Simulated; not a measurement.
# AlC5: a trial structure relaxed, part 3 of 4

Aim: relax a trial structure of AlC5 and see where it ends.

DFT PBE, scalar-relativistic, plane waves, PAW.

**5. Coarse relaxation, continued**

The end of the coarse run is made exact in the group found at a tolerance of 0.06 Å and reduced to its primitive cell.

input.yaml

```yaml
crystal:
  lattice:
    - [0.0, 2.9920536762, 2.9920536762]
    - [2.9920536762, 0.0, 2.9920536762]
    - [2.9920536762, 2.9920536762, 0.0]
  atoms:
    - { symbol: Al, position: [0.0, 0.0, 0.0] }
    - { symbol: C, position: [0.75, 0.75, 0.75] }
    - { symbol: C, position: [0.775425681, 0.4081914397, 0.4081914397] }
    - { symbol: C, position: [0.4081914397, 0.4081914397, 0.4081914397] }
    - { symbol: C, position: [0.4081914397, 0.775425681, 0.4081914397] }
    - { symbol: C, position: [0.4081914397, 0.4081914397, 0.775425681] }
basis:
  ecutwfc: 420
kpoints:
  mp_grid: { grid: [6, 6, 6] }
hamiltonian:
  xc: pbe
scf:
  occupations: { method: gaussian, width: 0.1 }
  lower_state_search: "off"
output:
  forces: true
  stress: true
  eigenvalues: true
relax:
  adjacent_minimum: "off"
  f_tol: 0.04
  max_steps: 70
  cell: { stress_tol: 0.4 }
```

Started as:

```sh
> dft run input.yaml --threads 1 --pin off --max-ram 2560MiB --backend cpu --events-out ev --progress --plain --runs-dir out
```

Standard output:

```text
Warning: RAYON_NUM_THREADS=1 ignored (pool sized by the plan → 1); use --threads N
Engine: dft, aarch64-unknown-linux-gnu
Pseudopotentials: kind: paw
Pseudopotential: Al, paw, valence charge 3, recommended cutoff 420 eV (normal), Al.paw
Pseudopotential: C, paw, valence charge 4, recommended cutoff 420 eV (normal), C.paw
Functional definition: PBE
  parameter kappa = 0.804
  parameter beta = 0.06672455060314922
  exchange = pbe_x(kappa = kappa, mu = beta*pi^2/3)
  correlation = pbe_c(beta = beta)
Crystal: 6 atoms, lattice volume = 53.572 Å³
Basis set: ecut = 420 eV, 1037 PW (Γ), exchange–correlation on 60×60×60 points (8 copies of the dense FFT grid, shifted against one another)
Bands: 18, of which v1, the nominal top of the filled ones, is band 12 counted from 1 (11 counted from 0)
Symmetry: 24 space group operations
Space group: F-43m (ITA 216), of the structure as read, at distance tolerance 3.8e-5 Å
k-points: 16 of 216 (time reversal used)
Non-local potential: Al, projectors of the file, l = 0: 2, l = 1: 2, l = 2: 1
Non-local potential: C, projectors of the file, l = 0: 2, l = 1: 2, l = 2: 1
PAW form: soft (Blöchl's): semilocal exchange-correlation on the pseudo side does not see the compensation charge
PAW one-centre angular grid: Al, 110 points (default); XC on 64 Gauss nodes
PAW one-centre angular grid: C, 110 points (default); XC on 64 Gauss nodes
Initial density: superposition of atomic densities (neutral atoms: chi_scale 0, normalization atom), corrected by the library's trained network
Initial wavefunctions: pseudopotential atomic-orbital guess
Functional: x = pbe(κ = 0.804, μ = 0.2195149727645171), c = pbe(β = 0.06672455060314922)
SCF iter   1: F=—  HF=-1774.885096 eV  |F-HF|=—  |Δ(HF+E_count)|=         —  Δρ=3.24e-2  dr2=1.12e0  ethr=1.77e-3  ⟨swp⟩=6.0  Hψ=1533  notcnv=0
preconditioner: auto → none  [insulator: Δε(μ)=0.152 eV  Ē_g=10.591 eV  σ=0.100 eV  W_gap=0.55  n_scr=14 (ndim 8)  ℏωp=24.3 eV  f_vac=0.000  D(μ)=1.37/eV (n_scr^D=14)  ε∞_Penn≈6.3]
SCF iter   2: F=—  HF=-1774.740020 eV  |F-HF|=—  |Δ(HF+E_count)|=   1.45e-1  Δρ=1.22e-2  dr2=1.47e-1  ethr=1.77e-3  ⟨swp⟩=2.0  Hψ=477  notcnv=0  defer=12
SCF iter   3: F=—  HF=-1774.716021 eV  |F-HF|=—  |Δ(HF+E_count)|=   2.40e-2  Δρ=3.35e-3  dr2=9.53e-3  ethr=6.40e-4  ⟨swp⟩=2.7  Hψ=479  notcnv=0  defer=23
SCF iter   4: F=—  HF=-1774.714910 eV  |F-HF|=—  |Δ(HF+E_count)|=   1.11e-3  Δρ=8.41e-4  dr2=3.20e-4  ethr=4.15e-5  ⟨swp⟩=2.0  Hψ=403  notcnv=0  defer=23
SCF iter   5: F=—  HF=-1774.715007 eV  |F-HF|=—  |Δ(HF+E_count)|=   9.74e-5  Δρ=3.31e-4  dr2=9.46e-5  ethr=1.39e-6  ⟨swp⟩=2.3  Hψ=426  notcnv=0  defer=23
SCF iter   6: F=—  HF=-1774.714990 eV  |F-HF|=—  |Δ(HF+E_count)|=   1.74e-5  Δρ=7.69e-5  dr2=4.80e-6  ethr=4.11e-7  ⟨swp⟩=1.0  Hψ=279  notcnv=0  defer=23
SCF iter   7: F=-1774.714990 eV  HF=-1774.714990 eV  |F-HF|=5.68e-8  |Δ(HF+E_count)|=   4.83e-8  Δρ=1.05e-5  dr2=8.51e-8  ethr=4.35e-10  ⟨swp⟩=7.9  Hψ=1342  notcnv=0
the search or the solves at the SCF's close seem to have found levels that the self-consistency loop had missed (the run counts 1). By its estimate they hold under 1e-12 electrons; where the run keeps them, the occupations were computed again with them
SCF 1 converged in 7 iterations: F = -1774.714990 eV  dr2 = 8.51e-8
relax step   1: F+E_penalty+E_count = -1774.71498963 eV  Δ(F+E_penalty+E_count) = +0.000e0 eV  max|allowed force component| = 1.351e-1 eV/Å  Δτ_max = 0.0000 Å  P = -0.192 GPa  Ω = 53.572 Å³  (7 SCF iters, dr2 threshold 1.00e-7 eV, accepted)
Crystal: 6 atoms, lattice volume = 53.091 Å³
Initial density: handed on by an earlier stage of this run
Initial wavefunctions: those handed on with the density
iter 1 solved again at ethr=1.71e-6 eV; its pass at ethr=3.10e-3 eV (dr2=3.93e-4 eV) is discarded
SCF iter   1: F=—  HF=-1774.719060 eV  |F-HF|=—  |Δ(HF+E_count)|=         —  Δρ=8.10e-4  dr2=4.31e-4  ethr=1.71e-6  ⟨swp⟩=2.8  Hψ=1892  notcnv=0
preconditioner: auto → Kerker (q_TF=auto, 2.373 Å⁻¹)  [metal: Δε(μ)=0.141 eV  Ē_g=10.476 eV  σ=0.100 eV  W_gap=0.50  n_scr=14 (ndim 8)  ℏωp=24.4 eV  f_vac=0.000  D(μ)=1.93/eV (n_scr^D=14)]
SCF iter   2: F=—  HF=-1774.718996 eV  |F-HF|=—  |Δ(HF+E_count)|=   6.43e-5  Δρ=4.86e-4  dr2=1.60e-4  ethr=1.71e-6  ⟨swp⟩=1.0  Hψ=288  notcnv=0
SCF iter   3: F=—  HF=-1774.718964 eV  |F-HF|=—  |Δ(HF+E_count)|=   3.21e-5  Δρ=4.03e-5  dr2=1.04e-6  ethr=6.95e-7  ⟨swp⟩=2.1  Hψ=435  notcnv=0
iter 4 did not close the SCF: its close was put off for the readings that it lacked (scf_convergence_deferred on its scf_iter line)
SCF iter   4: F=-1774.718963 eV  HF=-1774.718963 eV  |F-HF|=3.35e-8  |Δ(HF+E_count)|=   9.45e-8  Δρ=9.49e-6  dr2=5.83e-8  ethr=4.52e-9  ⟨swp⟩=2.5  Hψ=471  notcnv=0
iter 5 did not close the SCF: its close was put off for the readings that it lacked (scf_convergence_deferred on its scf_iter line)
SCF iter   5: F=-1774.718963 eV  HF=-1774.718963 eV  |F-HF|=1.53e-9  |Δ(HF+E_count)|=   1.83e-8  Δρ=2.02e-6  dr2=3.05e-9  ethr=2.53e-10  ⟨swp⟩=2.2  Hψ=480  notcnv=0
SCF iter   6: F=-1774.718963 eV  HF=-1774.718963 eV  |F-HF|=5.82e-11  |Δ(HF+E_count)|=  3.33e-10  Δρ=6.31e-7  dr2=1.49e-10  ethr=1.33e-11  ⟨swp⟩=1.4  Hψ=830  notcnv=0
SCF 2 converged in 6 iterations: F = -1774.718963 eV  dr2 = 1.49e-10
relax step   2: F+E_penalty+E_count = -1774.71896339 eV  Δ(F+E_penalty+E_count) = -3.974e-3 eV  max|allowed force component| = 7.570e-2 eV/Å  Δτ_max = 0.0042 Å  P = +0.507 GPa  Ω = 53.091 Å³  energy of the carried Pulay correction = +1.399e-3 eV  (6 SCF iters, dr2 threshold 6.00e-7 eV, accepted)
Crystal: 6 atoms, lattice volume = 53.099 Å³
iter 1 solved again at ethr=2.66e-6 eV; its pass at ethr=3.10e-3 eV (dr2=6.13e-4 eV) is discarded
SCF iter   1: F=—  HF=-1774.719677 eV  |F-HF|=—  |Δ(HF+E_count)|=         —  Δρ=8.27e-4  dr2=6.55e-4  ethr=2.66e-6  ⟨swp⟩=1.0  Hψ=1628  notcnv=0
preconditioner: auto → none  [insulator: Δε(μ)=0.145 eV  Ē_g=10.460 eV  σ=0.100 eV  W_gap=0.51  n_scr=14 (ndim 8)  ℏωp=24.4 eV  f_vac=0.000  D(μ)=1.94/eV (n_scr^D=14)  ε∞_Penn≈6.5]
SCF iter   2: F=—  HF=-1774.719556 eV  |F-HF|=—  |Δ(HF+E_count)|=   1.21e-4  Δρ=3.91e-4  dr2=1.45e-4  ethr=2.66e-6  ⟨swp⟩=2.0  Hψ=429  notcnv=0
SCF iter   3: F=—  HF=-1774.719523 eV  |F-HF|=—  |Δ(HF+E_count)|=   3.39e-5  Δρ=9.17e-5  dr2=4.39e-6  ethr=6.30e-7  ⟨swp⟩=1.0  Hψ=288  notcnv=0
SCF iter   4: F=—  HF=-1774.719522 eV  |F-HF|=—  |Δ(HF+E_count)|=   6.11e-7  Δρ=3.32e-5  dr2=6.25e-7  ethr=1.91e-8  ⟨swp⟩=2.0  Hψ=454  notcnv=0
iter 5 did not close the SCF: its close was put off for the readings that it lacked (scf_convergence_deferred on its scf_iter line)
SCF iter   5: F=-1774.719522 eV  HF=-1774.719522 eV  |F-HF|=7.42e-9  |Δ(HF+E_count)|=   8.95e-9  Δρ=5.56e-6  dr2=1.79e-8  ethr=2.72e-9  ⟨swp⟩=2.1  Hψ=460  notcnv=0
SCF iter   6: F=-1774.719522 eV  HF=-1774.719522 eV  |F-HF|=3.91e-10  |Δ(HF+E_count)|=   3.49e-9  Δρ=1.31e-6  dr2=4.06e-10  ethr=7.78e-11  ⟨swp⟩=1.8  Hψ=784  notcnv=0
the search or the solves at the SCF's close seem to have found levels that the self-consistency loop had missed (the run counts 1). By its estimate they hold under 1e-12 electrons; where the run keeps them, the occupations were computed again with them
SCF 3 converged in 6 iterations: F = -1774.719522 eV  dr2 = 4.06e-10
relax step   3: F+E_penalty+E_count = -1774.71952200 eV  Δ(F+E_penalty+E_count) = -5.586e-4 eV  max|allowed force component| = 2.159e-2 eV/Å  Δτ_max = 0.0017 Å  P = +0.203 GPa  Ω = 53.099 Å³  energy of the carried Pulay correction = +1.376e-3 eV  (6 SCF iters, dr2 threshold 6.00e-7 eV, accepted)
Initial wavefunctions: pseudopotential atomic-orbital guess (no wavefunctions were taken with the density)
iter 1 solved again at ethr=7.62e-8 eV; its pass at ethr=3.10e-3 eV (dr2=1.75e-5 eV) is discarded
SCF iter   1: F=—  HF=-1774.718384 eV  |F-HF|=—  |Δ(HF+E_count)|=         —  Δρ=3.89e-5  dr2=1.22e-7  ethr=7.62e-8  ⟨swp⟩=3.1  Hψ=2236  notcnv=0
preconditioner: auto → none  [insulator: Δε(μ)=0.144 eV  Ē_g=10.463 eV  σ=0.100 eV  W_gap=0.50  n_scr=14 (ndim 8)  ℏωp=24.4 eV  f_vac=0.000  D(μ)=1.92/eV (n_scr^D=14)  ε∞_Penn≈6.5]
SCF iter   2: F=—  HF=-1774.718376 eV  |F-HF|=—  |Δ(HF+E_count)|=   8.22e-6  Δρ=1.94e-5  dr2=2.56e-8  ethr=5.32e-10  ⟨swp⟩=2.4  Hψ=456  notcnv=0
iter 3 did not close the SCF: its close was put off for the readings that it lacked (scf_convergence_deferred on its scf_iter line)
SCF iter   3: F=-1774.718376 eV  HF=-1774.718376 eV  |F-HF|=0.00e0  |Δ(HF+E_count)|=   7.99e-8  Δρ=2.04e-6  dr2=1.08e-9  ethr=1.11e-10  ⟨swp⟩=2.1  Hψ=465  notcnv=0
iter 4 did not close the SCF: its close was put off for the readings that it lacked (scf_convergence_deferred on its scf_iter line)
SCF iter   4: F=-1774.718376 eV  HF=-1774.718376 eV  |F-HF|=1.45e-10  |Δ(HF+E_count)|=  4.98e-10  Δρ=6.72e-7  dr2=2.46e-10  ethr=4.68e-12  ⟨swp⟩=2.0  Hψ=455  notcnv=0
iter 5 did not close the SCF: its close was put off for the readings that it lacked (scf_convergence_deferred on its scf_iter line)
SCF iter   5: F=-1774.718376 eV  HF=-1774.718376 eV  |F-HF|=3.18e-12  |Δ(HF+E_count)|=  8.87e-12  Δρ=1.78e-7  dr2=1.15e-11  ethr=1.07e-12  ⟨swp⟩=2.0  Hψ=450  notcnv=0
SCF iter   6: F=-1774.718376 eV  HF=-1774.718376 eV  |F-HF|=4.55e-13  |Δ(HF+E_count)|=  2.73e-12  Δρ=2.38e-8  dr2=2.11e-13  ethr=1.00e-12  ⟨swp⟩=1.1  Hψ=643  notcnv=0
SCF 4 converged in 6 iterations: F = -1774.718376 eV  dr2 = 2.11e-13
relax step   4: F+E_penalty+E_count = -1774.71837573 eV  Δ(F+E_penalty+E_count) = +1.146e-3 eV  max|allowed force component| = 2.136e-2 eV/Å  Δτ_max = 0.0000 Å  P = +0.170 GPa  Ω = 53.099 Å³  stress off target by 1.70e-1 GPa  SCF on the basis re-selected at this cell (its energy is not comparable with the rows above)  (6 SCF iters)
basis re-selected at this cell: Δ(F+E_penalty+E_count) = +1.146e-3 eV, ΔP = -0.032 GPa vs the last step (what re-selecting the basis moved, of the pressure what is left beyond the Pulay correction that the steps carried, after the strain that the cell walked since its last selection, with what the two solves' SCF thresholds leave and, on support functions, any second-order correction that the steps lacked; it is no measure of the basis error at this ecutwfc). This SCF's stress stands 1.70e-1 GPa from its target on what of the cell is left free (relax.cell.stress_tol is 4.00e-1 GPa) and its largest allowed force component is 2.14e-2 eV/Å (relax.f_tol is 4.00e-2 eV/Å): within both
SCF converged after 6 iterations
Free energy (F): -1774.718376 eV
Harris-Foulkes:  -1774.718376 eV  (|F-HF|=4.55e-13)
Internal energy: -1774.708757 eV  (E = F + TS)
E sigma→0 (E₀):  -1774.713567 eV
Entropy (-TS):   -0.009618 eV (-1.603 meV/atom)
Fermi energy:    8.827978 eV
--- Per-component energies (eV) ---
  E_band       = 41.865805
  E_kinetic    = 444.103915
  E_local      = -508.842654  (includes V_loc(G=0)·N_el)
  E_nonlocal   = 148.251563
  E_hartree    = 153.663193
  E_xc         = -274.890135
  E_vxc        = -320.069003  (∫ρ·V_xc dr)
  E_paw        = -956.879427  (= ΣΔE_a)
  E_vpaw       = -28.904424  (= ΣTr[D̂ρ^β])
  E_aug_tail   = 0.000020  (compensation charges beyond the density's cutoff)
  E_ewald      = -780.115231
  E_smearing   = -0.009618  (= −TS)
  E_closure    = 0.000000  (closes the sum)
  Σ components = -1774.718376   (vs F -1774.718376, Δ=0.00e0)
--- Forces (eV/Å), atoms counted from 1 ---
  atom   1  Al    -0.00000000    -0.00000000     0.00000000
  atom   2  C      0.00000000    -0.00000000     0.00000000
  atom   3  C     -0.02135639     0.02135639     0.02135639
  atom   4  C     -0.02135639    -0.02135639    -0.02135639
  atom   5  C      0.02135639    -0.02135639     0.02135639
  atom   6  C      0.02135639     0.02135639    -0.02135639
  max |Σ_I F_I| component: 4.41e-16 eV/Å
--- Stress (GPa, compression-positive) ---
        0.170209       0.000000       0.000000
        0.000000       0.170209       0.000000
        0.000000       0.000000       0.170209
  P = ⅓ Tr σ = 0.1702 GPa (1.702 kbar)
--- Band table (eV; the first three rows and the last of 16) ---
  k-point 0: bands = ["-12.0168", "-2.4800", "-0.2266", "-0.2266", "-0.2266", "3.2296", "4.6516", "4.6516", "4.6516", "6.0055", "6.0055", "9.0638", "9.0638", "9.0638", "11.6665", "14.9282", "14.9282", "14.9282"]
  k-point 1: bands = ["-11.9413", "-2.9880", "-0.3299", "-0.3299", "0.0111", "2.7172", "4.8405", "4.8405", "5.7967", "5.7967", "5.9551", "8.5408", "9.6221", "9.6221", "11.6630", "14.8534", "14.8534", "15.2623"]
  k-point 2: bands = ["-11.7810", "-3.7327", "-0.5066", "-0.5066", "-0.2328", "3.4329", "4.4474", "4.4474", "6.7524", "6.7524", "6.8343", "8.3159", "9.8246", "9.8246", "10.8947", "14.5753", "14.5753", "16.9887"]
  k-point 15: bands = ["-11.5973", "-3.7276", "-2.0250", "-1.7111", "1.8923", "2.2964", "4.6184", "4.6286", "6.8280", "8.2483", "8.4958", "8.5464", "9.6549", "10.4585", "12.1349", "13.2438", "14.5781", "14.9811"]
--- Relaxed structure (3 steps of the walk, 3 accepted, 1 SCFs on fresh bases) ---
  F+E_penalty+E_count = -1774.71837573 eV   max|allowed force component| = 2.136e-2 eV/Å   (the final SCF, on the basis selected at the relaxed cell)
  cell:  # Å, volume = 53.0989 Å³
    - [-2.0381488131582357e-33, 2.9832195923043714, 2.9832195923043714]
    - [2.9832195923043714, 7.133520846053825e-34, 2.9832195923043714]
    - [2.9832195923043714, 2.9832195923043714, -1.8343339318424123e-33]
  atoms:
    - { symbol: Al, position: [-1.026688184042534e-19, 1.2078684518146382e-20, 6.039342259073684e-20] }
    - { symbol: C, position: [0.75, 0.75, 0.75] }
    - { symbol: C, position: [0.7771183703316571, 0.40762720988944756, 0.40762720988944756] }
    - { symbol: C, position: [0.40762720988944756, 0.40762720988944756, 0.40762720988944756] }
    - { symbol: C, position: [0.40762720988944756, 0.7771183703316571, 0.40762720988944756] }
    - { symbol: C, position: [0.40762720988944756, 0.40762720988944756, 0.7771183703316571] }
```

It took 7.7 s on 1 thread of Arm Neoverse V1, shared host; peak memory 0.3 GiB.

Step by step:

| step | E - E(step 1) (eV/cell) | largest force component (eV/Å) | pressure (GPa) | volume (Å³) |
| --- | --- | --- | --- | --- |
| 1 | 0.0000 | 0.1351 | -0.19 | 53.57 |
| 2 | -0.0040 | 0.0757 | 0.51 | 53.09 |
| 3 | -0.0045 | 0.0216 | 0.20 | 53.10 |
| 4 | -0.0034 | 0.0214 | 0.17 | 53.10 |

Step 1 is the start. Step 4 repeats the geometry before it on a plane-wave basis chosen anew for that cell, so its energy need not be comparable with the rows above.

Lengths and angles in the start's conventional setting:

|  | before | after | change |
| --- | --- | --- | --- |
| a (Å) | 5.984 | 5.966 | -0.3 % |
| b (Å) | 5.984 | 5.966 | -0.3 % |
| c (Å) | 5.984 | 5.966 | -0.3 % |
| volume (Å³/atom) | 8.93 | 8.85 | -0.9 % |
| shortest distance (Å) | 1.554 | 1.559 | +0.3 % |
| space group (0.01 Å) | F-43m | F-43m | same |

Forces and stress were held to the start's 24 operations: a distortion of lower symmetry was not tested.

**6. Spin check on a coarse mesh**

input.yaml

```yaml
crystal:
  lattice:
    - [0.0, 2.9832195923, 2.9832195923]
    - [2.9832195923, 0.0, 2.9832195923]
    - [2.9832195923, 2.9832195923, 0.0]
  atoms:
    - { symbol: Al, position: [0.0, 0.0, 0.0] }
    - { symbol: C, position: [0.25, 0.25, 0.25], spin: 1.0 }
    - { symbol: C, position: [0.5923727901, 0.5923727901, 0.2228816297], spin: 1.0 }
    - { symbol: C, position: [0.5923727901, 0.2228816297, 0.5923727901], spin: 1.0 }
    - { symbol: C, position: [0.2228816297, 0.5923727901, 0.5923727901], spin: 1.0 }
    - { symbol: C, position: [0.5923727901, 0.5923727901, 0.5923727901], spin: 1.0 }
basis:
  ecutwfc: 420
kpoints:
  mp_grid: { grid: [6, 6, 6] }
hamiltonian:
  xc: pbe
scf:
  occupations: { method: gaussian, width: 0.1 }
  lower_state_search: "off"
output:
  forces: true
  stress: true
  eigenvalues: true
  populations: true
magnetization:
  spin_polarized: true
```

Started as:

```sh
> dft run input.yaml --threads 1 --pin off --max-ram 2560MiB --backend cpu --events-out ev --progress --plain --runs-dir out
```

Standard output (excerpt; [...] marks lines left out):

```text
[...]
SCF converged after 17 iterations
Magnetization: -0.0000 μB (11.5000 up, 11.5000 down)
Absolute magnetization: 0.0000 μB (∫|ρ↑−ρ↓|, with the PAW one-centre terms)
Spin contamination: 0.0000 ħ² per cell (⟨S²⟩ above its minimum at these occupations)
[...]
--- Löwdin populations: 6 sites ---
  site symbol       q [e]    m [muB]
     0     Al      2.0908    -0.0000
     1      C      4.1258    -0.0000
     2      C      4.1378    -0.0000
     3      C      4.1378    -0.0000
     4      C      4.1378    -0.0000
     5      C      4.1378    -0.0000
  spilling = 0.010093 (of n_electrons = 23.000000)
```

Run time: 7 s. Hardware: 1 thread of Arm Neoverse V1, shared host; peak memory 0.3 GiB.

Per atom:

```
atom  Löwdin electrons
 Al1              2.09
  C2              4.13
  C3              4.14
  C4              4.14
  C5              4.14
  C6              4.14
```

The Löwdin counts miss 0.23 of the 23 electrons, which the atomic orbitals do not span, so they are no charges.

The same cell is solved with trial moments on C. The largest site moment that stays is 0.00 μB and the cell's total 0.00 μB. The workflow keeps spin only above 0.25 μB on a site, so the next run goes without spin.

(Part 3 of 4 ends here.)
